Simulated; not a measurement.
# PdPtSe4: a closer look at a trial structure, part 2 of 2

The task, for PdPtSe4: compute bands, density of states and charges, tighten the relaxation and test it by its phonons.

DFT PBE, scalar-relativistic, plane waves, PAW. Earlier steps stand in the parts before.

### Step 3. Changing settings: accuracy high

input.yaml

```yaml
crystal:
  lattice:
    - [5.7589233999, 0.0, 0.0310285525]
    - [0.0, 5.9198766975, 0.0]
    - [0.0438320628, 0.0, 9.1530282234]
  atoms:
    - { symbol: Pd, position: [0.5, 0.0, 0.5] }
    - { symbol: Pd, position: [0.5, 0.5, 0.0] }
    - { symbol: Pt, position: [0.0, 0.5, 0.5] }
    - { symbol: Pt, position: [0.0, 0.0, 0.0] }
    - { symbol: Se, position: [0.6121606975, 0.1200380209, 0.0808195656] }
    - { symbol: Se, position: [0.1118266177, 0.3783783799, 0.9184919985] }
    - { symbol: Se, position: [0.3878393025, 0.6200380209, 0.4191804344] }
    - { symbol: Se, position: [0.8881733823, 0.8783783799, 0.5815080015] }
    - { symbol: Se, position: [0.1118266177, 0.1216216201, 0.4184919985] }
    - { symbol: Se, position: [0.6121606975, 0.3799619791, 0.5808195656] }
    - { symbol: Se, position: [0.8881733823, 0.6216216201, 0.0815080015] }
    - { symbol: Se, position: [0.3878393025, 0.8799619791, 0.9191804344] }
basis:
  ecutwfc: 420
kpoints:
  mp_grid: { grid: [6, 6, 4] }
hamiltonian:
  xc: pbe
scf:
  occupations: { method: gaussian, width: 0.02 }
output:
  forces: true
  eigenvalues: true
  stress: true
accuracy: high
```

The run is started by

```bash
$ dft run input.yaml --threads 4 --pin off --max-ram 8192MiB --backend cpu --events-out ev --progress --plain --runs-dir out
```

The log of the run (excerpt; [...] marks lines left out):

```text
Warning: RAYON_NUM_THREADS=4 ignored (pool sized by the plan → 4); use --threads N
[...]
Pseudopotentials: kind: paw
Pseudopotential: Pd, paw, valence charge 18, recommended cutoff 420 eV (normal), Pd.paw
Pseudopotential: Pt, paw, valence charge 18, recommended cutoff 420 eV (normal), Pt.paw
Pseudopotential: Se, paw, valence charge 16, recommended cutoff 420 eV (normal), Se.paw
Functional definition: PBE
[...]
Crystal: 12 atoms, lattice volume = 312.038 Å³
Basis set: ecut = 420 eV, 6099 PW (Γ), exchange–correlation on 90×90×144 points (8 copies of the dense FFT grid, shifted against one another)
Bands: 120, of which v1, the nominal top of the filled ones, is band 100 counted from 1 (99 counted from 0)
Symmetry: 4 space group operations
Space group: P21/c (ITA 14), of the structure as read, at distance tolerance 6.8e-5 Å
k-points: 56 of 144
[...]
SCF converged after 11 iterations
Free energy (F): -82747.899862 eV
[...]
E sigma→0 (E₀):  -82747.899862 eV
Fermi energy:    8.752002 eV
[...]
--- Forces (eV/Å), atoms counted from 1 ---
  atom   1  Pd     0.00000000     0.00000000     0.00000000
  atom   2  Pd     0.00000000     0.00000000     0.00000000
  atom   3  Pt     0.00000000     0.00000000     0.00000000
  atom   4  Pt     0.00000000    -0.00000000    -0.00000000
  atom   5  Se    -0.00128170     0.00238084     0.00048937
  atom   6  Se     0.00067071     0.00196960    -0.00004983
  atom   7  Se     0.00128170     0.00238084    -0.00048937
  atom   8  Se    -0.00067071     0.00196960     0.00004983
[...]
--- Stress (GPa, compression-positive) ---
       -0.000101      -0.000000      -0.003065
       -0.000000      -0.006398      -0.000000
       -0.003065      -0.000000       0.003593
  P = ⅓ Tr σ = -0.0010 GPa (-0.010 kbar)
--- Band table (eV; the first three rows and the last of 56) ---
[...]
```

Wall time 27 s (4 threads of Intel Xeon Platinum 8488C (Sapphire Rapids), shared host); peak memory 2 GiB.

| run | ending | energy change | pressure (GPa) | gap (eV) | force (eV/Å) | cycles | time |
| --- | --- | --- | --- | --- | --- | --- | --- |
| step 2 | converged | 0 | 0.0 | 0.98 | 0.00 | 8 | 1.9 min |
| variant | converged | 0.0 meV/atom | 0.0 | 0.98 | 0.00 | 11 | 27 s |

The changed input (accuracy level) leaves the energy the same to the digits printed.

### Step 4. A stricter relaxation, on the response runs' mesh and smearing

input.yaml

```yaml
crystal:
  lattice:
    - [5.7589233999, 0.0, 0.0310285525]
    - [0.0, 5.9198766975, 0.0]
    - [0.0438320628, 0.0, 9.1530282234]
  atoms:
    - { symbol: Pd, position: [0.5, 0.0, 0.5] }
    - { symbol: Pd, position: [0.5, 0.5, 0.0] }
    - { symbol: Pt, position: [0.0, 0.5, 0.5] }
    - { symbol: Pt, position: [0.0, 0.0, 0.0] }
    - { symbol: Se, position: [0.6121606975, 0.1200380209, 0.0808195656] }
    - { symbol: Se, position: [0.1118266177, 0.3783783799, 0.9184919985] }
    - { symbol: Se, position: [0.3878393025, 0.6200380209, 0.4191804344] }
    - { symbol: Se, position: [0.8881733823, 0.8783783799, 0.5815080015] }
    - { symbol: Se, position: [0.1118266177, 0.1216216201, 0.4184919985] }
    - { symbol: Se, position: [0.6121606975, 0.3799619791, 0.5808195656] }
    - { symbol: Se, position: [0.8881733823, 0.6216216201, 0.0815080015] }
    - { symbol: Se, position: [0.3878393025, 0.8799619791, 0.9191804344] }
basis:
  ecutwfc: 420
kpoints:
  mp_grid: { grid: [6, 6, 4] }
hamiltonian:
  xc: pbe
scf:
  occupations: { method: fixed }
output:
  forces: true
  stress: true
  eigenvalues: true
relax:
  adjacent_minimum: "off"
  f_tol: 0.001
  max_steps: 60
  cell: { stress_tol: 0.01 }
```

The run is started by

```bash
$ dft run input.yaml --threads 4 --pin off --max-ram 8192MiB --backend cpu --events-out ev --progress --plain --runs-dir out
```

The log of the run:

```text
Warning: RAYON_NUM_THREADS=4 ignored (pool sized by the plan → 4); use --threads N
[... 10 set-up lines as earlier in the session ...]
Crystal: 12 atoms, lattice volume = 312.038 Å³
Basis set: ecut = 420 eV, 6099 PW (Γ), exchange–correlation on 80×80×128 points (8 copies of the dense FFT grid, shifted against one another)
Bands: 120, of which v1, the nominal top of the filled ones, is band 100 counted from 1 (99 counted from 0)
[... 2 set-up lines as earlier in the session ...]
k-points: 56 of 144
[... 10 set-up lines as earlier in the session ...]
SCF iter   1: F=—  HF=-82747.898426 eV  |F-HF|=—  |Δ(HF+E_count)|=         —  Δρ=3.65e-3  dr2=3.10e-2  ethr=1.77e-3  ⟨swp⟩=4.8  Hψ=20631  notcnv=0  defer=931
preconditioner: auto → Resta (q_TF=auto, 2.533 Å⁻¹)  ε∞=5.6  [insulator: Δε(μ)=1.002 eV  Ē_g=9.242 eV  n_scr=94 (ndim 8)  ℏωp=19.7 eV  f_vac=0.186  ε∞_Penn≈5.6]
SCF iter   2: F=—  HF=-82747.899733 eV  |F-HF|=—  |Δ(HF+E_count)|=   1.31e-3  Δρ=1.96e-3  dr2=8.48e-3  ethr=1.55e-5  ⟨swp⟩=2.0  Hψ=12880  notcnv=0  defer=1008
SCF iter   3: F=—  HF=-82747.899461 eV  |F-HF|=—  |Δ(HF+E_count)|=   2.71e-4  Δρ=1.04e-3  dr2=2.17e-3  ethr=4.24e-6  ⟨swp⟩=2.0  Hψ=11194  notcnv=0  defer=1008
SCF iter   4: F=—  HF=-82747.899808 eV  |F-HF|=—  |Δ(HF+E_count)|=   3.47e-4  Δρ=2.72e-4  dr2=1.90e-4  ethr=1.09e-6  ⟨swp⟩=2.0  Hψ=8149  notcnv=0  defer=1008
SCF iter   5: F=—  HF=-82747.899910 eV  |F-HF|=—  |Δ(HF+E_count)|=   1.02e-4  Δρ=9.76e-5  dr2=4.78e-5  ethr=9.51e-8  ⟨swp⟩=2.0  Hψ=8282  notcnv=0  defer=678
SCF iter   6: F=—  HF=-82747.899857 eV  |F-HF|=—  |Δ(HF+E_count)|=   5.29e-5  Δρ=2.91e-5  dr2=3.48e-6  ethr=2.39e-8  ⟨swp⟩=2.0  Hψ=8058  notcnv=0  defer=678
SCF iter   7: F=—  HF=-82747.899862 eV  |F-HF|=—  |Δ(HF+E_count)|=   4.70e-6  Δρ=8.24e-6  dr2=2.80e-7  ethr=1.74e-9  ⟨swp⟩=2.0  Hψ=8506  notcnv=0  defer=678
SCF iter   8: F=-82747.899862 eV  HF=-82747.899862 eV  |F-HF|=6.26e-9  |Δ(HF+E_count)|=   4.57e-7  Δρ=2.28e-6  dr2=2.40e-8  ethr=5.00e-11  ⟨swp⟩=11.1  Hψ=34249  notcnv=0
SCF 1 converged in 8 iterations: F = -82747.899862 eV  dr2 = 2.40e-8
relax step   1: F+E_penalty+E_count = -82747.89986237 eV  Δ(F+E_penalty+E_count) = +0.000e0 eV  max|allowed force component| = 2.381e-3 eV/Å  Δτ_max = 0.0000 Å  P = -0.001 GPa  Ω = 312.038 Å³  (8 SCF iters, dr2 threshold 1.00e-7 eV, accepted)
[... 13 lines left out ...]
relax step   2: F+E_penalty+E_count = -82747.89985940 eV  Δ(F+E_penalty+E_count) = +2.965e-6 eV  max|allowed force component| = 8.509e-4 eV/Å  Δτ_max = 0.0003 Å  P = +0.002 GPa  Ω = 312.105 Å³  energy of the carried Pulay correction = -1.068e-5 eV  (7 SCF iters, dr2 threshold 3.54e-10 eV, accepted)
[... 14 lines left out ...]
relax step   3: F+E_penalty+E_count = -82747.89983730 eV  Δ(F+E_penalty+E_count) = +2.210e-5 eV  max|allowed force component| = 1.938e-3 eV/Å  Δτ_max = 0.0005 Å  P = +0.003 GPa  Ω = 312.289 Å³  energy of the carried Pulay correction = -3.993e-5 eV  (9 SCF iters, accepted)
[... 13 lines left out ...]
relax step   4: F+E_penalty+E_count = -82747.89979843 eV  Δ(F+E_penalty+E_count) = +3.887e-5 eV  max|allowed force component| = 9.492e-4 eV/Å  Δτ_max = 0.0006 Å  P = +0.002 GPa  Ω = 312.565 Å³  energy of the carried Pulay correction = -8.386e-5 eV  (8 SCF iters, dr2 threshold 2.35e-10 eV, accepted)
[... 12 lines left out ...]
relax step   5: F+E_penalty+E_count = -82747.89986647 eV  Δ(F+E_penalty+E_count) = -6.803e-5 eV  max|allowed force component| = 9.495e-4 eV/Å  Δτ_max = 0.0000 Å  P = +0.002 GPa  Ω = 312.565 Å³  stress off target by 9.64e-3 GPa  SCF on the basis re-selected at this cell (its energy is not comparable with the rows above)  (8 SCF iters)
basis re-selected at this cell: Δ(F+E_penalty+E_count) = -6.803e-5 eV, ΔP = -0.000 GPa vs the last step (what re-selecting the basis moved, of the pressure what is left beyond the Pulay correction that the steps carried, after the strain that the cell walked since its last selection, with what the two solves' SCF thresholds leave and, on support functions, any second-order correction that the steps lacked; it is no measure of the basis error at this ecutwfc). This SCF's stress stands 9.64e-3 GPa from its target on what of the cell is left free (relax.cell.stress_tol is 1.00e-2 GPa) and its largest allowed force component is 9.50e-4 eV/Å (relax.f_tol is 1.00e-3 eV/Å): within both
SCF converged after 8 iterations
Free energy (F): -82747.899866 eV
Harris-Foulkes:  -82747.899866 eV  (|F-HF|=0.00e0)
Internal energy: -82747.899866 eV  (E = F + TS)
E sigma→0 (E₀):  -82747.899866 eV
Fermi energy:    8.235319 eV
--- Per-component energies (eV) ---
  E_band       = -4568.846119
  E_kinetic    = 3244.278327
  E_local      = -33114.061378  (includes V_loc(G=0)·N_el)
  E_nonlocal   = -3920.689811
  E_hartree    = 15265.156836
  E_xc         = -1689.571473
  E_vxc        = -1807.381275  (∫ρ·V_xc dr)
  E_paw        = -41708.034977  (= ΣΔE_a)
  E_vpaw       = 498.698040  (= ΣTr[D̂ρ^β])
  E_aug_tail   = -0.003818  (compensation charges beyond the density's cutoff)
  E_ewald      = -20824.973572
  E_smearing   = -0.000000  (= −TS)
  E_closure    = 0.000000  (closes the sum)
  Σ components = -82747.899866   (vs F -82747.899866, Δ=0.00e0)
--- Forces (eV/Å), atoms counted from 1 ---
  atom   1  Pd     0.00000000     0.00000000     0.00000000
  atom   2  Pd     0.00000000     0.00000000     0.00000000
  atom   3  Pt     0.00000000     0.00000000     0.00000000
  atom   4  Pt     0.00000000     0.00000000     0.00000000
  atom   5  Se     0.00041657    -0.00094952    -0.00014619
  atom   6  Se    -0.00009976    -0.00093488     0.00022057
  atom   7  Se    -0.00041657    -0.00094952     0.00014619
  atom   8  Se     0.00009976    -0.00093488    -0.00022057
  atom   9  Se    -0.00009976     0.00093488     0.00022057
  atom  10  Se     0.00041657     0.00094952    -0.00014619
  atom  11  Se     0.00009976     0.00093488    -0.00022057
  atom  12  Se    -0.00041657     0.00094952     0.00014619
  max |Σ_I F_I| component: 0.00e0 eV/Å
--- Stress (GPa, compression-positive) ---
        0.000646      -0.000000       0.000562
       -0.000000       0.009643      -0.000000
        0.000562      -0.000000      -0.005428
  P = ⅓ Tr σ = 0.0016 GPa (0.016 kbar)
--- Band table (eV; the first three rows and the last of 56) ---
  k-point 0: bands = ["-89.5618", "-89.5618", "-75.8734", "-75.8734", "-44.1111", "-44.1111", "-44.0501", "-44.0501", "-43.2678", "-43.2678", "-41.8876", "-41.8876", "-41.8407", "-41.8407", "-41.1238", "-41.1238", "-39.9753", "-39.9753", "-39.9738", "-39.9738", "-39.9269", "-39.9269", "-39.9255", "-39.9254", "-39.9148", "-39.9148", "-39.9135", "-39.9135", "-39.9096", "-39.9096", "-39.9083", "-39.9083", "-39.8655", "-39.8654", "-39.8644", "-39.8644", "-39.8496", "-39.8496", "-39.8488", "-39.8488", "-39.7533", "-39.7533", "-39.7513", "-39.7513", "-39.7474", "-39.7474", "-39.7456", "-39.7456", "-39.7446", "-39.7446", "-39.7427", "-39.7427", "-39.7402", "-39.7402", "-39.7386", "-39.7386", "-6.7442", "-6.6298", "-5.7690", "-5.7531", "-3.8476", "-3.7064", "-3.4638", "-3.3887", "2.1237", "2.2103", "3.0184", "3.0211", "3.2468", "3.2698", "3.6274", "3.6669", "3.9830", "4.1217", "4.1867", "4.2815", "4.7905", "4.9355", "5.1107", "5.2460", "5.4316", "5.6467", "5.6635", "5.7014", "5.7517", "5.8180", "6.0071", "6.0883", "6.1261", "6.1836", "6.1991", "6.2586", "6.6460", "6.9245", "6.9387", "7.0615", "7.4540", "7.5530", "7.6125", "8.2115", "9.8156", "9.8353", "10.0564", "10.1160", "10.1227", "10.1255", "11.1590", "11.6069", "12.3633", "12.6643", "13.0546", "13.0761", "13.5854", "14.0056", "14.0741", "15.3883", "15.5608", "16.3111", "16.3377", "16.5166"]
[... 3 lines left out ...]
--- Relaxed structure (4 steps of the walk, 4 accepted, 1 SCFs on fresh bases) ---
  F+E_penalty+E_count = -82747.89986647 eV   max|allowed force component| = 9.495e-4 eV/Å   (the final SCF, on the basis selected at the relaxed cell)
  cell:  # Å, volume = 312.5650 Å³
    - [5.758051943426068, -3.098051210607817e-20, 0.031168076322776676]
    - [-1.7594138948060727e-20, 5.918860338258611, -2.6452253357391116e-18]
    - [0.04394793921552054, -4.0900502797467456e-18, 9.171448172315793]
  atoms:
    - { symbol: Pd, position: [0.5000000000000001, 3.8155431969808307e-22, 0.5000000000000001] }
    - { symbol: Pd, position: [0.5000000000000001, 0.49999999999999994, 2.168404344971009e-19] }
    - { symbol: Pt, position: [0.0, 0.49999999999999994, 0.5000000000000001] }
    - { symbol: Pt, position: [3.789838712520253e-22, 3.8155431969813714e-22, -1.4819452257709778e-21] }
    - { symbol: Se, position: [0.6121025614249009, 0.12005953527845821, 0.08070129022670239] }
    - { symbol: Se, position: [0.11179959772413121, 0.37843294321065335, 0.9185978583224812] }
    - { symbol: Se, position: [0.38789743857509906, 0.6200595352784581, 0.41929870977329775] }
    - { symbol: Se, position: [0.888200402275869, 0.8784329432106533, 0.5814021416775191] }
    - { symbol: Se, position: [0.11179959772413123, 0.12156705678934655, 0.4185978583224811] }
    - { symbol: Se, position: [0.6121025614249009, 0.37994046472154175, 0.5807012902267026] }
    - { symbol: Se, position: [0.8882004022758688, 0.6215670567893465, 0.081402141677519] }
    - { symbol: Se, position: [0.3878974385750991, 0.8799404647215414, 0.9192987097732978] }
```

Wall time 2.3 min (4 threads of Intel Xeon Platinum 8488C (Sapphire Rapids), shared host); peak memory 2 GiB.

Relaxation path:

| step | E - E(step 1) (eV/cell) | largest force component (eV/Å) | pressure (GPa) | volume (Å³) |
| --- | --- | --- | --- | --- |
| 1 | 0.0000 | 0.0024 | 0.00 | 312.04 |
| 2 | 0.0000 | 0.0009 | 0.00 | 312.11 |
| 3 | 0.0000 | 0.0019 | 0.00 | 312.29 |
| 4 | 0.0001 | 0.0009 | 0.00 | 312.56 |
| 5 | 0.0000 | 0.0009 | 0.00 | 312.56 |

Step 1 is the start. Step 5 repeats the geometry before it on a plane-wave basis chosen anew for that cell, so its energy need not be comparable with the rows above.

|  | before | after | change |
| --- | --- | --- | --- |
| a (Å) | 5.759 | 5.758 | 0.0 % |
| b (Å) | 5.920 | 5.919 | 0.0 % |
| c (Å) | 9.153 | 9.172 | +0.2 % |
| volume (Å³/atom) | 26.00 | 26.05 | +0.2 % |
| shortest distance (Å) | 2.432 | 2.432 | 0.0 % |
| space group (0.01 Å) | P2_1/c | P2_1/c | same |

Forces and stress were held to the start's 4 operations: a distortion of lower symmetry was not tested.

### Step 5. A run with other settings

input.yaml, as its differences from that of step 4:

```diff
@@ -26,6 +26,8 @@
   occupations: { method: fixed }
+  mixing: { algorithm: anderson, beta: 1.5, ndim: 1, preconditioner: none }
+  max_iter: 80
 output:
   forces: true
+  eigenvalues: true
   stress: true
-  eigenvalues: true
 relax:
```

The run is started by

```bash
$ dft run input.yaml --threads 4 --pin off --max-ram 8192MiB --backend cpu --events-out ev --progress --plain --runs-dir out
```

The log of the run:

```text
Error: invalid value for `scf.mixing.beta`: must be finite and in (0, 1]; got 1.5
```

It took 0.03 s on 4 threads of Intel Xeon Platinum 8488C (Sapphire Rapids), shared host; peak memory 0.044 GiB.

### Step 6. Why it ended so

The program refused the input before any cycle. The line that matters: «invalid value for `scf.mixing.beta`: must be finite and in (0, 1]; got 1.5»

The suspect setting: scf.mixing.beta is 1.5. The number typed is not permitted for that setting.

The cure: delete scf.mixing.beta (the default then holds).

### Step 7. Phonons at the zone centre

input.yaml

```yaml
crystal:
  lattice:
    - [5.7580519434, 0.0, 0.0311680763]
    - [0.0, 5.9188603383, 0.0]
    - [0.0439479392, 0.0, 9.1714481723]
  atoms:
    - { symbol: Pd, position: [0.5, 0.0, 0.5] }
    - { symbol: Pd, position: [0.5, 0.5, 0.0] }
    - { symbol: Pt, position: [0.0, 0.5, 0.5] }
    - { symbol: Pt, position: [0.0, 0.0, 0.0] }
    - { symbol: Se, position: [0.6121025614, 0.1200595353, 0.0807012902] }
    - { symbol: Se, position: [0.1117995977, 0.3784329432, 0.9185978583] }
    - { symbol: Se, position: [0.3878974386, 0.6200595353, 0.4192987098] }
    - { symbol: Se, position: [0.8882004023, 0.8784329432, 0.5814021417] }
    - { symbol: Se, position: [0.1117995977, 0.1215670568, 0.4185978583] }
    - { symbol: Se, position: [0.6121025614, 0.3799404647, 0.5807012902] }
    - { symbol: Se, position: [0.8882004023, 0.6215670568, 0.0814021417] }
    - { symbol: Se, position: [0.3878974386, 0.8799404647, 0.9192987098] }
basis:
  ecutwfc: 420
kpoints:
  mp_grid: { grid: [6, 6, 4] }
hamiltonian:
  xc: pbe
scf:
  occupations: { method: fixed }
output:
  eigenvalues: true
phonons:
  method: dfpt
  dielectric: true
  rigid_motions: translations
```

The run is started by

```bash
$ dft run input.yaml --threads 4 --pin off --max-ram 8192MiB --backend cpu --events-out ev --progress --plain --runs-dir out
```

The log of the run:

```text
Warning: RAYON_NUM_THREADS=4 ignored (pool sized by the plan → 4); use --threads N
[... 10 set-up lines as earlier in the session ...]
Crystal: 12 atoms, lattice volume = 312.565 Å³
Basis set: ecut = 420 eV, 6121 PW (Γ), exchange–correlation on 80×80×128 points (8 copies of the dense FFT grid, shifted against one another)
Bands: 120, of which v1, the nominal top of the filled ones, is band 100 counted from 1 (99 counted from 0)
[... 1 set-up line as earlier in the session ...]
k-points: 76 of 144 (irreducible under 1 space group operation, time reversal used)
[... 10 set-up lines as earlier in the session ...]
SCF iter   1: F=—  HF=-82747.898375 eV  |F-HF|=—  |Δ(HF+E_count)|=         —  Δρ=3.65e-3  dr2=3.10e-2  ethr=1.77e-3  ⟨swp⟩=4.9  Hψ=28025  notcnv=0  defer=1282
preconditioner: auto → Resta (q_TF=auto, 2.533 Å⁻¹)  ε∞=5.5  [insulator: Δε(μ)=1.009 eV  Ē_g=9.241 eV  n_scr=94 (ndim 8)  ℏωp=19.7 eV  f_vac=0.188  ε∞_Penn≈5.5]
SCF iter   2: F=—  HF=-82747.899682 eV  |F-HF|=—  |Δ(HF+E_count)|=   1.31e-3  Δρ=1.96e-3  dr2=8.48e-3  ethr=1.55e-5  ⟨swp⟩=2.0  Hψ=17480  notcnv=0  defer=1368
SCF iter   3: F=—  HF=-82747.899415 eV  |F-HF|=—  |Δ(HF+E_count)|=   2.67e-4  Δρ=1.04e-3  dr2=2.17e-3  ethr=4.24e-6  ⟨swp⟩=2.0  Hψ=15194  notcnv=0  defer=1368
SCF iter   4: F=—  HF=-82747.899769 eV  |F-HF|=—  |Δ(HF+E_count)|=   3.54e-4  Δρ=2.69e-4  dr2=1.88e-4  ethr=1.09e-6  ⟨swp⟩=2.0  Hψ=11071  notcnv=0  defer=1368
SCF iter   5: F=—  HF=-82747.899869 eV  |F-HF|=—  |Δ(HF+E_count)|=   1.01e-4  Δρ=9.75e-5  dr2=4.78e-5  ethr=9.39e-8  ⟨swp⟩=2.0  Hψ=11240  notcnv=0  defer=918
SCF iter   6: F=—  HF=-82747.899876 eV  |F-HF|=—  |Δ(HF+E_count)|=   6.81e-6  Δρ=2.91e-5  dr2=3.50e-6  ethr=2.39e-8  ⟨swp⟩=2.0  Hψ=10938  notcnv=0  defer=918
SCF iter   7: F=—  HF=-82747.899866 eV  |F-HF|=—  |Δ(HF+E_count)|=   1.02e-5  Δρ=8.26e-6  dr2=2.81e-7  ethr=1.75e-9  ⟨swp⟩=2.0  Hψ=11546  notcnv=0  defer=918
SCF iter   8: F=—  HF=-82747.899866 eV  |F-HF|=—  |Δ(HF+E_count)|=   4.59e-7  Δρ=2.28e-6  dr2=2.43e-8  ethr=1.41e-10  ⟨swp⟩=2.0  Hψ=14586  notcnv=0  defer=918
SCF iter   9: F=—  HF=-82747.899866 eV  |F-HF|=—  |Δ(HF+E_count)|=   1.66e-8  Δρ=1.08e-6  dr2=5.42e-9  ethr=1.21e-11  ⟨swp⟩=2.0  Hψ=14586  notcnv=0  defer=918
SCF iter  10: F=—  HF=-82747.899866 eV  |F-HF|=—  |Δ(HF+E_count)|=   8.38e-9  Δρ=3.21e-7  dr2=5.99e-10  ethr=2.71e-12  ⟨swp⟩=2.1  Hψ=11826  notcnv=0  defer=918
SCF iter  11: F=-82747.899866 eV  HF=-82747.899866 eV  |F-HF|=8.73e-11  |Δ(HF+E_count)|=  8.15e-10  Δρ=8.45e-8  dr2=3.80e-11  ethr=1.00e-12  ⟨swp⟩=13.1  Hψ=56248  notcnv=0
SCF 1 converged in 11 iterations: F = -82747.899866 eV  dr2 = 3.80e-11
NSCF: frozen V_eff on 2 k-points
DFPT response loops at Γ: preconditioner auto → none (the input reference at scf.mixing.eps_inf says where Resta's filter doesn't serve); β = 0.50; Broyden in place of MSR1
the response loops of the zone centre start from zero, take more passes and end by a threshold: the memory limit or budget leaves too little room for the subspace of the ground state's own states beside the solves, or none could be made (phonons.method)
```

It took 38 min on 4 threads of Intel Xeon Platinum 8488C (Sapphire Rapids), shared host.

Time ran out before the run ended; nothing from it is used below.

### Step 8. Summary of results

What follows sums up all 2 parts.

| quantity | value |
| --- | --- |
| gap | 0.97 eV, indirect on the path |

**Reading.** The gap is 0.97 eV, with the valence top between Y2 and Γ and the conduction bottom between Z and C2 on the path. Of the projected weight, the top eV of the valence band is Se 4p (57 %) and Pt 5d (21 %), and the lowest eV of the conduction band Se 4p (72 %). Spin-orbit coupling is left out, which matters for the bands of Pt. Layers here are held mostly by dispersion, which this level lacks, so their spacing and the stiffness across them are unreliable there.
